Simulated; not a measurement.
# ZnCd3Os: a trial structure relaxed, part 3 of 3

Where does this trial cell of ZnCd3Os go when cell and atoms are let free?

DFT PBE, scalar-relativistic, plane waves, PAW.

## 6. Changing settings: lower_state_search standard

File input.yaml:

```yaml
crystal:
  lattice:
    - [4.8018026705, 0.0, 0.0]
    - [0.0, 4.8018026705, 0.0]
    - [0.0, 0.0, 4.8018026705]
  atoms:
    - { symbol: Zn, position: [0.5, 0.5, 0.5] }
    - { symbol: Cd, position: [0.5, 0.0, 0.5] }
    - { symbol: Cd, position: [0.5, 0.5, 0.0] }
    - { symbol: Cd, position: [0.0, 0.5, 0.5] }
    - { symbol: Os, position: [0.0, 0.0, 0.0], spin: 2.09 }
basis:
  ecutwfc: 420
kpoints:
  mp_grid: { grid: [8, 8, 8] }
hamiltonian:
  xc: pbe
scf:
  occupations: { method: gaussian, width: 0.1 }
  lower_state_search: standard
output:
  forces: true
  eigenvalues: true
  stress: true
magnetization:
  spin_polarized: true
relax:
  adjacent_minimum: "off"
  f_tol: 0.01
  max_steps: 80
  cell: { stress_tol: 0.05 }
```

On the command line:

```
$ dft run input.yaml --threads 1 --pin off --max-ram 2048MiB --backend cpu --events-out ev --progress --plain --runs-dir out
```

What it wrote:

```text
Warning: RAYON_NUM_THREADS=1 ignored (pool sized by the plan → 1); use --threads N
Engine: dft, x86_64-unknown-linux-gnu
Pseudopotentials: kind: paw
Pseudopotential: Zn, paw, valence charge 12, recommended cutoff 420 eV (normal), Zn.paw
Pseudopotential: Cd, paw, valence charge 20, recommended cutoff 420 eV (normal), Cd.paw
Pseudopotential: Os, paw, valence charge 16, recommended cutoff 420 eV (normal), Os.paw
Functional definition: PBE
  parameter kappa = 0.804
  parameter beta = 0.06672455060314922
  exchange = pbe_x(kappa = kappa, mu = beta*pi^2/3)
  correlation = pbe_c(beta = beta)
Crystal: 5 atoms, lattice volume = 110.717 Å³
Basis set: ecut = 420 eV, 2109 PW (Γ), exchange–correlation on 72×72×72 points (8 copies of the dense FFT grid, shifted against one another)
Bands: 55, of which v1, the nominal top of the filled ones, is band 44 counted from 1 (43 counted from 0)
Symmetry: 48 space group operations
Space group: Pm-3m (ITA 221), of the structure as read, at distance tolerance 4.8e-5 Å
Magnetic group: BNS 221.92 (UNI 1594), of the structure as read, at distance tolerance 4.8e-5 Å
k-points: 35 of 512
Non-local potential: Zn, projectors of the file, l = 0: 2, l = 1: 2, l = 2: 3, l = 3: 1
Non-local potential: Cd, projectors of the file, l = 0: 3, l = 1: 2, l = 2: 2, l = 3: 1
Non-local potential: Os, projectors of the file, l = 0: 3, l = 1: 2, l = 2: 2, l = 3: 1
PAW form: soft (Blöchl's): semilocal exchange-correlation on the pseudo side does not see the compensation charge
PAW one-centre angular grid: Zn, 590 points (default); XC on 64 Gauss nodes
PAW one-centre angular grid: Cd, 590 points (default); XC on 64 Gauss nodes
PAW one-centre angular grid: Os, 590 points (default); XC on 64 Gauss nodes
Initial density: superposition of atomic densities (chi_scale 0.1, normalization cell, long waves kept (reshape's long-wave potential 0.00 eV rms))
Starting moments: Σ|m| = 2.09 μB on 1 of 5 sites
Initial wavefunctions: pseudopotential atomic-orbital guess
Functional: x = pbe(κ = 0.804, μ = 0.2195149727645171), c = pbe(β = 0.06672455060314922)
iter 1 solved again at ethr=2.37e-3 eV; its pass at ethr=3.10e-3 eV (dr2=2.09e0 eV) is discarded
SCF iter   1: F=—  HF=-39460.706109 eV  |F-HF|=—  |Δ(HF+E_count)|=         —  Δρ=1.79e-2 (↑1.67e-2 ↓1.79e-2)  dr2=2.12e0  dr2_m=2.44e-2  M=2.144 μB ∫|m|=2.309 μB  β_m=0.30  ethr=2.37e-3  ⟨swp⟩=1.2  Hψ=18792  notcnv=0
Mixer restart at iter 1: flushing history
preconditioner: auto → Kerker (q_TF=auto, 2.626 Å⁻¹)  [metal: Δε(μ)=0.004 eV  Ē_g=11.319 eV  σ=0.100 eV  W_gap=0.02  n_scr=32 (ndim 8)  ℏωp=26.4 eV  f_vac=0.001  D(μ)=4.84/eV (n_scr^D=32)]
spin=Collinear: Kerker preconditioning applied to the charge; magnetization (m = ρ↑ − ρ↓) channel mixes plain (no charge-response kernel on spin).
SCF iter   2: F=—  HF=-39460.372420 eV  |F-HF|=—  |Δ(HF+E_count)|=   3.34e-1  Δρ=1.33e-2 (↑1.10e-2 ↓1.33e-2)  dr2=1.12e0  dr2_m=1.58e-2  M=2.154 μB ∫|m|=2.346 μB  β_m=0.64  ethr=2.37e-3  ⟨swp⟩=2.0  Hψ=4391  notcnv=0
SCF iter   3: F=—  HF=-39460.179613 eV  |F-HF|=—  |Δ(HF+E_count)|=   1.93e-1  Δρ=5.46e-3 (↑5.46e-3 ↓4.89e-3)  dr2=7.08e-2  dr2_m=2.14e-3  M=2.178 μB ∫|m|=2.442 μB  β_m=0.57  ethr=1.28e-3  ⟨swp⟩=2.4  Hψ=6289  notcnv=0  defer=231
SCF iter   4: F=—  HF=-39460.243285 eV  |F-HF|=—  |Δ(HF+E_count)|=         —  Δρ=5.26e-3 (↑5.26e-3 ↓2.76e-3)  dr2=3.55e-2  dr2_m=9.41e-3  M=2.314 μB ∫|m|=2.587 μB  β_m=0.57  ethr=8.04e-5  ⟨swp⟩=2.0  Hψ=6851  notcnv=0  defer=247
Mixer restart at iter 4: flushing history
SCF iter   5: F=—  HF=-39460.327374 eV  |F-HF|=—  |Δ(HF+E_count)|=   8.41e-2  Δρ=2.78e-3 (↑2.78e-3 ↓2.05e-3)  dr2=3.56e-2  dr2_m=6.08e-4  M=2.281 μB ∫|m|=2.556 μB  β_m=0.78  ethr=4.04e-5  ⟨swp⟩=2.0  Hψ=5565  notcnv=0  defer=244
SCF iter   6: F=—  HF=-39460.406046 eV  |F-HF|=—  |Δ(HF+E_count)|=   7.87e-2  Δρ=2.85e-3 (↑1.36e-3 ↓2.85e-3)  dr2=3.97e-2  dr2_m=8.09e-4  M=2.242 μB ∫|m|=2.512 μB  β_m=0.89  ethr=4.04e-5  ⟨swp⟩=2.0  Hψ=5714  notcnv=0  defer=252
SCF iter   7: F=—  HF=-39460.441607 eV  |F-HF|=—  |Δ(HF+E_count)|=   3.56e-2  Δρ=2.95e-3 (↑1.01e-3 ↓2.95e-3)  dr2=3.81e-2  dr2_m=1.61e-3  M=2.205 μB ∫|m|=2.464 μB  β_m=0.15  ethr=4.04e-5  ⟨swp⟩=2.0  Hψ=5454  notcnv=0  defer=248
SCF iter   8: F=—  HF=-39460.437529 eV  |F-HF|=—  |Δ(HF+E_count)|=   4.08e-3  Δρ=1.80e-3 (↑1.08e-3 ↓1.80e-3)  dr2=2.14e-2  dr2_m=2.24e-4  M=2.198 μB ∫|m|=2.451 μB  β_m=0.68  ethr=4.04e-5  ⟨swp⟩=1.0  Hψ=3859  notcnv=0  defer=248
SCF iter   9: F=—  HF=-39460.456479 eV  |F-HF|=—  |Δ(HF+E_count)|=   1.89e-2  Δρ=6.66e-4 (↑2.89e-4 ↓6.66e-4)  dr2=4.62e-4  dr2_m=1.94e-4  M=2.140 μB ∫|m|=2.358 μB  β_m=0.84  ethr=2.43e-5  ⟨swp⟩=2.2  Hψ=6881  notcnv=0  defer=253
SCF iter  10: F=—  HF=-39460.457844 eV  |F-HF|=—  |Δ(HF+E_count)|=   1.36e-3  Δρ=1.99e-4 (↑1.99e-4 ↓1.32e-4)  dr2=5.00e-5  dr2_m=1.92e-5  M=2.166 μB ∫|m|=2.392 μB  β_m=0.92  ethr=5.25e-7  ⟨swp⟩=2.3  Hψ=7064  notcnv=0  defer=253
SCF iter  11: F=—  HF=-39460.457844 eV  |F-HF|=—  |Δ(HF+E_count)|=   4.73e-7  Δρ=1.19e-4 (↑4.75e-5 ↓1.19e-4)  dr2=1.94e-5  dr2_m=6.38e-6  M=2.169 μB ∫|m|=2.396 μB  β_m=0.96  ethr=5.68e-8  ⟨swp⟩=2.1  Hψ=6417  notcnv=0  defer=253
SCF iter  12: F=—  HF=-39460.457879 eV  |F-HF|=—  |Δ(HF+E_count)|=   3.44e-5  Δρ=3.65e-5 (↑1.76e-5 ↓3.65e-5)  dr2=2.43e-6  dr2_m=5.72e-7  M=2.173 μB ∫|m|=2.401 μB  β_m=0.98  ethr=2.20e-8  ⟨swp⟩=2.0  Hψ=6411  notcnv=0  defer=253
SCF iter  13: F=—  HF=-39460.457882 eV  |F-HF|=—  |Δ(HF+E_count)|=   3.76e-6  Δρ=5.94e-6 (↑5.75e-6 ↓5.94e-6)  dr2=1.32e-7  dr2_m=4.34e-10  M=2.174 μB ∫|m|=2.403 μB  β_m=0.90  ethr=2.76e-9  ⟨swp⟩=2.3  Hψ=6811  notcnv=0  defer=253
SCF iter  14: F=—  HF=-39460.457882 eV  |F-HF|=—  |Δ(HF+E_count)|=   1.35e-8  Δρ=2.74e-6 (↑2.73e-6 ↓2.74e-6)  dr2=3.39e-8  dr2_m=4.08e-11  M=2.174 μB ∫|m|=2.403 μB  β_m=0.95  ethr=1.51e-10  ⟨swp⟩=2.0  Hψ=6375  notcnv=0  defer=253
SCF iter  15: F=-39460.457882 eV  HF=-39460.457882 eV  |F-HF|=4.88e-9  |Δ(HF+E_count)|=  9.97e-10  Δρ=1.14e-6 (↑8.79e-7 ↓1.14e-6)  dr2=5.91e-9  dr2_m=1.22e-10  M=2.174 μB ∫|m|=2.403 μB  ethr=3.85e-11  ⟨swp⟩=6.8  Hψ=14160  notcnv=0
SCF 1 converged in 15 iterations: F = -39460.457882 eV  dr2 = 5.91e-9
relax step   1: F+E_penalty+E_count = -39460.45788240 eV  Δ(F+E_penalty+E_count) = +0.000e0 eV  max|allowed force component| = 9.035e-29 eV/Å  Δτ_max = 0.0000 Å  P = +2.115 GPa  Ω = 110.717 Å³  (15 SCF iters, dr2 threshold 1.00e-7 eV, accepted)
[... 18 lines left out ...]
relax step   2: F+E_penalty+E_count = -39460.48431817 eV  Δ(F+E_penalty+E_count) = -2.644e-2 eV  max|allowed force component| = 1.467e-29 eV/Å  Δτ_max = 0.0000 Å  P = +0.789 GPa  Ω = 113.806 Å³  energy of the carried Pulay correction = -1.352e-3 eV  (9 SCF iters, dr2 threshold 5.00e-7 eV, accepted)
[... 15 lines left out ...]
relax step   3: F+E_penalty+E_count = -39460.48827648 eV  Δ(F+E_penalty+E_count) = -3.958e-3 eV  max|allowed force component| = 2.732e-29 eV/Å  Δτ_max = 0.0000 Å  P = +0.017 GPa  Ω = 115.727 Å³  energy of the carried Pulay correction = -2.174e-3 eV  (9 SCF iters, dr2 threshold 5.00e-7 eV, accepted)
[... 13 lines left out ...]
relax step   4: F+E_penalty+E_count = -39460.49034771 eV  Δ(F+E_penalty+E_count) = -2.071e-3 eV  max|allowed force component| = 2.816e-29 eV/Å  Δτ_max = 0.0000 Å  P = +0.009 GPa  Ω = 115.727 Å³  stress off target by 8.61e-3 GPa  SCF on the basis re-selected at this cell (its energy is not comparable with the rows above)  (8 SCF iters)
basis re-selected at this cell: Δ(F+E_penalty+E_count) = -2.071e-3 eV, ΔP = -0.008 GPa vs the last step (what re-selecting the basis moved, of the pressure what is left beyond the Pulay correction that the steps carried, after the strain that the cell walked since its last selection, with what the two solves' SCF thresholds leave and, on support functions, any second-order correction that the steps lacked; it is no measure of the basis error at this ecutwfc). This SCF's stress stands 8.61e-3 GPa from its target on what of the cell is left free (relax.cell.stress_tol is 5.00e-2 GPa) and its largest allowed force component is 2.82e-29 eV/Å (relax.f_tol is 1.00e-2 eV/Å): within both
SCF converged after 8 iterations
Magnetization: 2.4511 μB (45.2256 up, 42.7744 down)
Absolute magnetization: 2.7202 μB (∫|ρ↑−ρ↓|, with the PAW one-centre terms)
Spin contamination: 0.1155 ħ² per cell (⟨S²⟩ above its minimum at these occupations)
Per-site moments (μB) at R_I (Å): [(0.015160806895930974, 1.0050925811366116), (0.006358217183912022, 1.0050925811366116), (0.006358217183912079, 1.0050925811366116), (0.006358217183912147, 1.0050925811366116), (2.3704803233342404, 1.4214155596839766)]
Free energy (F): -39460.490348 eV
Harris-Foulkes:  -39460.490348 eV  (|F-HF|=7.28e-12)
Internal energy: -39460.473496 eV  (E = F + TS)
E sigma→0 (E₀):  -39460.481922 eV
Entropy (-TS):   -0.016852 eV (-3.370 meV/atom)
Fermi energy:    11.653279 eV
--- Per-component energies (eV) ---
  E_band       = -1555.427915
  E_kinetic    = 2207.236984
  E_local      = -13292.049893  (includes V_loc(G=0)·N_el)
  E_nonlocal   = 702.509875
  E_hartree    = 6017.736099
  E_xc         = -931.943780
  E_vxc        = -997.596311  (∫ρ·V_xc dr)
  E_paw        = -23079.834989  (= ΣΔE_a)
  E_vpaw       = -2211.000306  (= ΣTr[D̂ρ^β])
  E_aug_tail   = -0.000345  (compensation charges beyond the density's cutoff)
  E_ewald      = -11084.127448
  E_smearing   = -0.016852  (= −TS)
  E_closure    = 0.000000  (closes the sum)
  Σ components = -39460.490348   (vs F -39460.490348, Δ=0.00e0)
--- Forces (eV/Å), atoms counted from 1 ---
  atom   1  Zn     0.00000000    -0.00000000    -0.00000000
  atom   2  Cd    -0.00000000     0.00000000     0.00000000
  atom   3  Cd    -0.00000000     0.00000000    -0.00000000
  atom   4  Cd    -0.00000000     0.00000000    -0.00000000
  atom   5  Os     0.00000000     0.00000000     0.00000000
  max |Σ_I F_I| component: 6.96e-29 eV/Å
--- Stress (GPa, compression-positive) ---
        0.008607       0.000000      -0.000000
        0.000000       0.008607       0.000000
       -0.000000       0.000000       0.008607
  P = ⅓ Tr σ = 0.0086 GPa (0.086 kbar)
--- Band table (eV; the first three rows and the last of 70) ---
  k-point 0 ↑: bands = ["-91.0391", "-91.0386", "-91.0386", "-74.1626", "-52.1931", "-52.1931", "-52.1931", "-52.0425", "-52.0425", "-52.0425", "-52.0420", "-52.0420", "-52.0420", "-33.7338", "-33.7338", "-33.7338", "1.4077", "1.9576", "1.9576", "2.2062", "2.2062", "2.2062", "3.0292", "3.0292", "3.2376", "3.2376", "3.2376", "3.4011", "3.4011", "3.4011", "3.5119", "4.1082", "4.2208", "4.2208", "4.2208", "4.6017", "4.6017", "9.5201", "9.5201", "10.3702", "10.3702", "10.3702", "10.4032", "10.4032", "10.4032", "11.2893", "13.1917", "13.1917", "16.3332", "16.3332", "16.3332", "17.4619", "17.4619", "17.4619", "19.2263"]
[... 3 lines left out ...]
--- Relaxed structure (3 steps of the walk, 3 accepted, 1 SCFs on fresh bases) ---
  F+E_penalty+E_count = -39460.49034771 eV   max|allowed force component| = 2.816e-29 eV/Å   (the final SCF, on the basis selected at the relaxed cell)
  cell:  # Å, volume = 115.7274 Å³
    - [4.8731761509653895, -2.006177025403385e-36, 1.925929944387236e-34]
    - [-1.304015066512191e-34, 4.8731761509653895, 3.2098832406453924e-35]
    - [6.419766481290785e-35, 3.2098832406453924e-35, 4.8731761509653895]
  atoms:
    - { symbol: Zn, position: [0.5, 0.5, 0.5] }
    - { symbol: Cd, position: [0.5, -2.3814408524101443e-36, 0.5] }
    - { symbol: Cd, position: [0.5, 0.5, -2.6727647100921956e-51] }
    - { symbol: Cd, position: [-5.013559689414221e-37, 0.5, 0.5] }
    - { symbol: Os, position: [-3.8437290950569686e-36, 2.0889832035752192e-38, -4.177966407758427e-37] }
```

Run time: 72 s. Hardware: 1 thread of Intel Xeon 6975P-C (Granite Rapids), shared host; peak memory 0.69 GiB.

```tsv
run	ending	energy change	pressure (GPa)	gap (eV)	abs. moment (μB)	force (eV/Å)	cycles	time
step 5	converged	0	0.0	0.00	2.72	0.00	-	69 s
variant	converged	0.0 meV/atom	0.0	0.00	2.72	0.00	-	72 s
```

The changed input (search for lower states) leaves the energy the same to the digits printed.

## 7. Summary of results

The summary covers parts 1 to 3. Changes of volume or cell count from the first structure of part 1.

| quantity | value |
| --- | --- |
| symmetry at the end (tolerance 0.05 Å) | space group Pm-3m (No. 221) |
| conventional cell | a = 4.873 Å, b = 4.873 Å, c = 4.873 Å, α = 90.00°, β = 90.00°, γ = 90.00° |
| volume | 23.15 Å³/atom |
| energy over the elements | +1.29 eV/atom |
| gap on the mesh | none (metal) |
| total moment | 2.45 μB/cell |

**Reading.** The space group Pm-3m (No. 221) is kept, and the volume per atom grows by 26.3 % from the first guess. The formation energy is positive, so the separate elements lie lower. No finished test with a distortion of lower symmetry is shown, so the end may be a saddle point. The runs treat Os without spin-orbit coupling. Other magnetic orders were not searched.
